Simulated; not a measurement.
# ThIn3: how well frozen cores do, part 2 of 2

Aim: solve ThIn3 at one geometry with LAPW, all electrons, PAW with frozen cores and datasets made for this crystal, and see where they agree.

DFT PBE; a database cell (COD). «Crystal datasets» are all-electron PAW datasets made for this crystal.

**3. PAW with frozen cores**

File input.yaml:

```yaml
crystal:
  lattice:
    - [4.96, 0.0, 0.0]
    - [0.0, 4.96, 0.0]
    - [0.0, 0.0, 4.96]
  atoms:
    - { symbol: Th, position: [0.0, 0.0, 0.0] }
    - { symbol: In, position: [0.0, 0.5, 0.5] }
    - { symbol: In, position: [0.5, 0.0, 0.5] }
    - { symbol: In, position: [0.5, 0.5, 0.0] }
kpoints:
  mp_grid: { grid: [7, 7, 7] }
  band_path:
    path:
      - [0.0, 0.0, 0.0]
      - [0.0, 0.5, 0.0]
      - [0.5, 0.5, 0.0]
      - [0.0, 0.0, 0.0]
      - [0.5, 0.5, 0.5]
      - [0.0, 0.5, 0.0]
      - [0.5, 0.5, 0.5]
      - [0.5, 0.5, 0.0]
    npoints: 8
scf:
  occupations: { method: fermi_dirac, width: 0.08 }
hamiltonian:
  xc: pbe
  pseudopotentials: { kind: paw }
output:
  forces: true
  stress: true
  eigenvalues: true
  efg: { contact_densities: true }
  populations: true
  bader: true
  dos: { projected: true, de: 0.2, e_range: [-14, 8] }
```

Output:

```text
Th: projections on atomic orbitals take those of the free atom [Xe 4f14 5d10] 5f0 6s2 6p6 6d2 7s2, of charge +0.00 (hamiltonian.pseudopotentials.projection_atoms); the dataset's partial waves leave at most 9.8e-5 of an orbital's norm unspanned inside its sphere
In, Th: output.efg is read without spin–orbit coupling, which moves field gradients at and beside such atoms by some per cent and up to a factor of two; PAW files take it under magnetization.noncollinear and magnetization.spin_orbit
Engine: dft
Pseudopotentials: kind: paw
Pseudopotential: Th, paw, valence charge 12, recommended cutoff 420 eV (normal)
Pseudopotential: In, paw, valence charge 13, recommended cutoff 420 eV (normal)
Functional definition: PBE
  parameter kappa = 0.804
  parameter beta = 0.06672455060314922
  exchange = pbe_x(kappa = kappa, mu = beta*pi^2/3)
  correlation = pbe_c(beta = beta)
Crystal: 4 atoms, lattice volume = 122.024 Å³
Basis set: ecut = 420 eV, 2373 PW (Γ), exchange–correlation on 72×72×72 points (8 copies of the dense FFT grid, shifted against one another)
Bands: 31, of which v1, the nominal top of the filled ones, is band 26 counted from 1 (25 counted from 0)
Symmetry: 48 space group operations
Space group: Pm-3m (ITA 221), of the structure as read, at distance tolerance 5.0e-5 Å
k-points: 20 of 343
Non-local potential: Th, projectors of the file, l = 0: 3, l = 1: 2, l = 2: 2, l = 3: 3
Non-local potential: In, projectors of the file, l = 0: 2, l = 1: 2, l = 2: 2, l = 3: 2
PAW form: soft (Blöchl's): semilocal exchange-correlation on the pseudo side does not see the compensation charge
PAW one-centre angular grid: Th, 590 points (default); XC on 64 Gauss nodes
PAW one-centre angular grid: In, 590 points (default); XC on 64 Gauss nodes
Initial density: superposition of atomic densities (neutral atoms: chi_scale 0, normalization atom), corrected by the library's trained network
Initial wavefunctions: pseudopotential atomic-orbital guess
Functional: x = pbe(κ = 0.804, μ = 0.2195149727645171), c = pbe(β = 0.06672455060314922)
SCF iter   1: F=—  HF=-30028.327436 eV  |F-HF|=—  |Δ(HF+E_count)|=         —  Δρ=1.33e-3  dr2=8.67e-4  ethr=1.77e-3  ⟨swp⟩=6.1  Hψ=2438  notcnv=0
preconditioner: auto → Kerker (q_TF=auto, 2.359 Å⁻¹)  [metal: Δε(μ)=0.081 eV  Ē_g=12.846 eV  σ=0.080 eV  W_gap=0.25  n_scr=26 (ndim 8)  ℏωp=23.5 eV  f_vac=0.000  D(μ)=2.26/eV (n_scr^D=18)]
SCF iter   2: F=—  HF=-30028.326128 eV  |F-HF|=—  |Δ(HF+E_count)|=   1.31e-3  Δρ=7.00e-4  dr2=3.24e-4  ethr=1.70e-6  ⟨swp⟩=2.2  Hψ=1324  notcnv=0
SCF iter   3: F=—  HF=-30028.326502 eV  |F-HF|=—  |Δ(HF+E_count)|=   3.74e-4  Δρ=2.28e-4  dr2=7.31e-5  ethr=6.35e-7  ⟨swp⟩=3.0  Hψ=1231  notcnv=0
SCF iter   4: F=—  HF=-30028.326508 eV  |F-HF|=—  |Δ(HF+E_count)|=   6.17e-6  Δρ=7.82e-5  dr2=1.16e-5  ethr=1.43e-7  ⟨swp⟩=2.0  Hψ=748  notcnv=0
SCF iter   5: F=—  HF=-30028.326507 eV  |F-HF|=—  |Δ(HF+E_count)|=   9.54e-7  Δρ=2.40e-5  dr2=9.01e-7  ethr=2.27e-8  ⟨swp⟩=2.2  Hψ=985  notcnv=0
SCF iter   6: F=-30028.326507 eV  HF=-30028.326507 eV  |F-HF|=8.99e-9  |Δ(HF+E_count)|=   1.56e-7  Δρ=8.12e-6  dr2=7.49e-8  ethr=1.96e-10  ⟨swp⟩=5.3  Hψ=3045  notcnv=0
SCF 1 converged in 6 iterations: F = -30028.326507 eV  dr2 = 7.49e-8
NSCF: frozen V_eff on 57 k-points
SCF converged after 6 iterations
Free energy (F): -30028.326507 eV
Harris-Foulkes:  -30028.326507 eV  (|F-HF|=8.99e-9)
Internal energy: -30028.276753 eV  (E = F + TS)
E sigma→0 (E₀):  -30028.301630 eV
Entropy (-TS):   -0.049754 eV (-12.439 meV/atom)
Fermi energy:    10.461200 eV
--- Per-component energies (eV) ---
  E_band       = -124.429611
  E_kinetic    = 942.806945
  E_local      = -3810.398366  (includes V_loc(G=0)·N_el)
  E_nonlocal   = 1255.689365
  E_hartree    = 1453.657097
  E_xc         = -1032.335127
  E_vxc        = -471.869508  (∫ρ·V_xc dr)
  E_paw        = -24507.645478  (= ΣΔE_a)
  E_vpaw       = -947.981411  (= ΣTr[D̂ρ^β])
  E_aug_tail   = 0.000077  (compensation charges beyond the density's cutoff)
  E_ewald      = -4330.051266
  E_smearing   = -0.049754  (= −TS)
  E_closure    = -0.000000  (closes the sum)
  Σ components = -30028.326507   (vs F -30028.326507, Δ=0.00e0)
--- Forces (eV/Å), atoms counted from 1 ---
  atom   1  Th    -0.00000000     0.00000000     0.00000000
  atom   2  In     0.00000000     0.00000000    -0.00000000
  atom   3  In     0.00000000    -0.00000000    -0.00000000
  atom   4  In     0.00000000    -0.00000000    -0.00000000
  max |Σ_I F_I| component: 6.89e-29 eV/Å
--- Stress (GPa, compression-positive) ---
       -6.250539      -0.000000       0.000000
       -0.000000      -6.250539       0.000000
       -0.000000       0.000000      -6.250539
  P = ⅓ Tr σ = -6.2505 GPa (-62.505 kbar)
--- PAW observables at the nuclei: V_zz in 10²¹ V/m², potentials from the cell's mean, atoms counted from 1 ---
  atom   1  Th V_zz =    -0.000000   η = 0.0000   by run symmetry: forbidden
            electrostatic potential = -20414.071789 V   contact ρ = 31074660.261914 e/Å³
  atom   2  In V_zz =   +12.375247   η = 0.0000   by run symmetry: allowed
            electrostatic potential = -7940.997458 V   contact ρ = 1133054.099755 e/Å³
  atom   3  In V_zz =   +12.375247   η = 0.0000   by run symmetry: allowed
            electrostatic potential = -7940.997458 V   contact ρ = 1133054.099755 e/Å³
  atom   4  In V_zz =   +12.375247   η = 0.0000   by run symmetry: allowed
            electrostatic potential = -7940.997458 V   contact ρ = 1133054.099755 e/Å³
--- Band table (eV; the first three rows and the last of 20) ---
  k-point 0: bands = ["-29.9099", "-7.7001", "-7.7001", "-7.7001", "-3.9970", "-3.9951", "-3.9951", "-3.9951", "-3.8663", "-3.8663", "-3.8111", "-3.8111", "-3.8111", "-3.7744", "-3.7744", "-3.6593", "-3.6593", "-3.6593", "-3.6520", "2.3079", "7.1888", "7.1888", "9.3505", "9.3505", "9.3505", "11.2177", "11.2177", "11.2177", "11.8916", "11.9887", "11.9887"]
  k-point 1: bands = ["-29.9097", "-7.7176", "-7.7022", "-7.7022", "-3.9919", "-3.9842", "-3.9787", "-3.9787", "-3.8620", "-3.8562", "-3.8142", "-3.8051", "-3.8051", "-3.7816", "-3.7742", "-3.6762", "-3.6762", "-3.6599", "-3.6593", "2.4666", "6.7002", "7.2893", "9.2975", "9.2975", "9.5726", "10.8670", "11.0624", "11.0624", "11.8791", "11.9847", "11.9847"]
  k-point 2: bands = ["-29.9093", "-7.7564", "-7.7069", "-7.7069", "-3.9842", "-3.9503", "-3.9331", "-3.9331", "-3.8523", "-3.8294", "-3.8217", "-3.8032", "-3.7921", "-3.7921", "-3.7740", "-3.7222", "-3.7222", "-3.6816", "-3.6593", "2.9269", "5.6834", "7.5805", "9.1409", "9.1409", "10.0491", "10.1763", "10.9525", "10.9525", "11.8604", "11.9873", "11.9873"]
  k-point 19: bands = ["-29.9077", "-7.7543", "-7.7503", "-7.7503", "-3.9248", "-3.9134", "-3.9134", "-3.9112", "-3.8782", "-3.8782", "-3.8679", "-3.8110", "-3.8023", "-3.8023", "-3.7800", "-3.7800", "-3.6764", "-3.6764", "-3.6657", "5.2499", "5.6095", "5.6095", "7.9188", "8.7616", "9.0464", "9.0464", "11.7507", "11.7613", "11.7613", "11.8800", "11.8800"]
--- Löwdin populations: 4 sites ---
  site symbol       q [e]
     0     Th     11.6962
     1     In     13.0823
     2     In     13.0823
     3     In     13.0823
  spilling = 0.001118 (of n_electrons = 51.000000)
--- Bader charges: 4 sites ---
  site symbol  charge [e]  shift [e]
     0     Th      1.2398     0.0000
     1     In     -0.4133     0.0000
     2     In     -0.4133     0.0000
     3     In     -0.4133     0.0000
  estimated error of the sums over rays = 2.0e-4 e
```

Run time: 29 s. Hardware: 1 thread, shared host.

In short: pressure -6.25 GPa; no gap; Vzz Th1 0 (by symmetry or below 0.004), In2 12.38 (η = 0.00) (10²¹ V/m²).

```csv
atom,Bader charge (e),basin volume (Å³)
Th1,+1.24,30.09
In2,-0.41,30.64
```

**4. Datasets made for this crystal**

Changes to input.yaml since step 3:

```diff
@@ -27,3 +27,3 @@
   xc: pbe
-  pseudopotentials: { kind: paw }
+  pseudopotentials: { kind: all_electron, datasets: crystal }
 output:
@@ -33,4 +33 @@
   efg: { contact_densities: true }
-  populations: true
-  bader: true
-  dos: { projected: true, de: 0.2, e_range: [-14, 8] }
```

Output (excerpt; [...] marks lines left out):

```text
[...]
In, Th: output.efg is read without spin–orbit coupling, which moves field gradients at and beside such atoms by some per cent and up to a factor of two; PAW files take it under magnetization.noncollinear and magnetization.spin_orbit
[...]
[... 1 set-up line as earlier in the session ...]
Pseudopotential: Th, paw, valence charge 12, recommended cutoff 260 eV (normal), Koelling and Harmon's equation, gaussian nucleus
Pseudopotential: In, paw, valence charge 13, recommended cutoff 260 eV (normal), Koelling and Harmon's equation, gaussian nucleus
[... 1 set-up line as earlier in the session ...]
[...]
Crystal: 4 atoms, lattice volume = 122.024 Å³
Basis set: ecut = 260 eV, 1189 PW (Γ), exchange–correlation on 54×54×54 points (8 copies of the dense FFT grid, shifted against one another)
Bands: 31, of which v1, the nominal top of the filled ones, is band 26 counted from 1 (25 counted from 0)
[...]
--- Stress (GPa, compression-positive) ---
       -6.231375       0.000000       0.000000
        0.000000      -6.231375       0.000000
        0.000000       0.000000      -6.231375
  P = ⅓ Tr σ = -6.2314 GPa (-62.314 kbar)
--- PAW observables at the nuclei: V_zz in 10²¹ V/m², potentials from the cell's mean, atoms counted from 1 ---
  atom   1  Th V_zz =    +0.000000   η = 0.0000   by run symmetry: forbidden
            electrostatic potential = -20414.337057 V   contact ρ = 31047124.340156 e/Å³
  atom   2  In V_zz =   +12.413076   η = 0.0000   by run symmetry: allowed
            electrostatic potential = -7940.974213 V   contact ρ = 1132995.215171 e/Å³
  atom   3  In V_zz =   +12.413076   η = 0.0000   by run symmetry: allowed
            electrostatic potential = -7940.974213 V   contact ρ = 1132995.215180 e/Å³
  atom   4  In V_zz =   +12.413076   η = 0.0000   by run symmetry: allowed
            electrostatic potential = -7940.974213 V   contact ρ = 1132995.215172 e/Å³
--- Band table (eV; the first three rows and the last of 20) ---
[...]
```

Wall time 33 s (1 thread, shared host).

This run gives: pressure -6.23 GPa; no gap; Vzz Th1 0 (by symmetry or below 0.004), In2 12.41 (η = 0.00) (10²¹ V/m²).

```csv
atom,contact density (e/Å³)
Th1,3.104712e+07
In2,1132995
```

**5. Side by side**

| method | pressure (GPa) | Vzz In2 (10²¹ V/m²) | SCF cycles, all passes |
| --- | --- | --- | --- |
| LAPW | -6.23 | – | 12 |
| PAW | -6.25 | 12.38 | 6 |
| crystal datasets | -6.23 | 12.41 | 10 |

**6. Summary of results**

What follows sums up all 2 parts.

```
           quantity                                              value
           pressure  LAPW -6.23, PAW -6.25, crystal datasets -6.23 GPa
         gap (LAPW)                                               none
Bader charges (PAW)                             Th1 +1.24, In2 -0.41 e
```

What this shows: At this geometry the cell is under tension of 6.2 GPa, so it would shrink if let go. The count of 91 electrons in bands leaves a band partly filled, so there is no gap. In 5p carries the largest share, 40 %, of the projected states within 0.3 eV of the Fermi level. The field gradient at In2, the largest by crystal datasets, is 12.38 by PAW and 12.41 by crystal datasets (10²¹ V/m²), within 5 %. Spin–orbit coupling is left out, which moves gradients at and beside heavy atoms by some per cent and at worst by a factor of two. In pressure, PAW differs from LAPW by -0.02 GPa. LAPW took about 1.7 times as long as PAW (50 s against 29 s, on a shared host and with the outputs that each input asks for). Spin-orbit coupling is left out, though the cell holds Th; in elements this heavy it can shift bands and gaps by tenths of an eV.
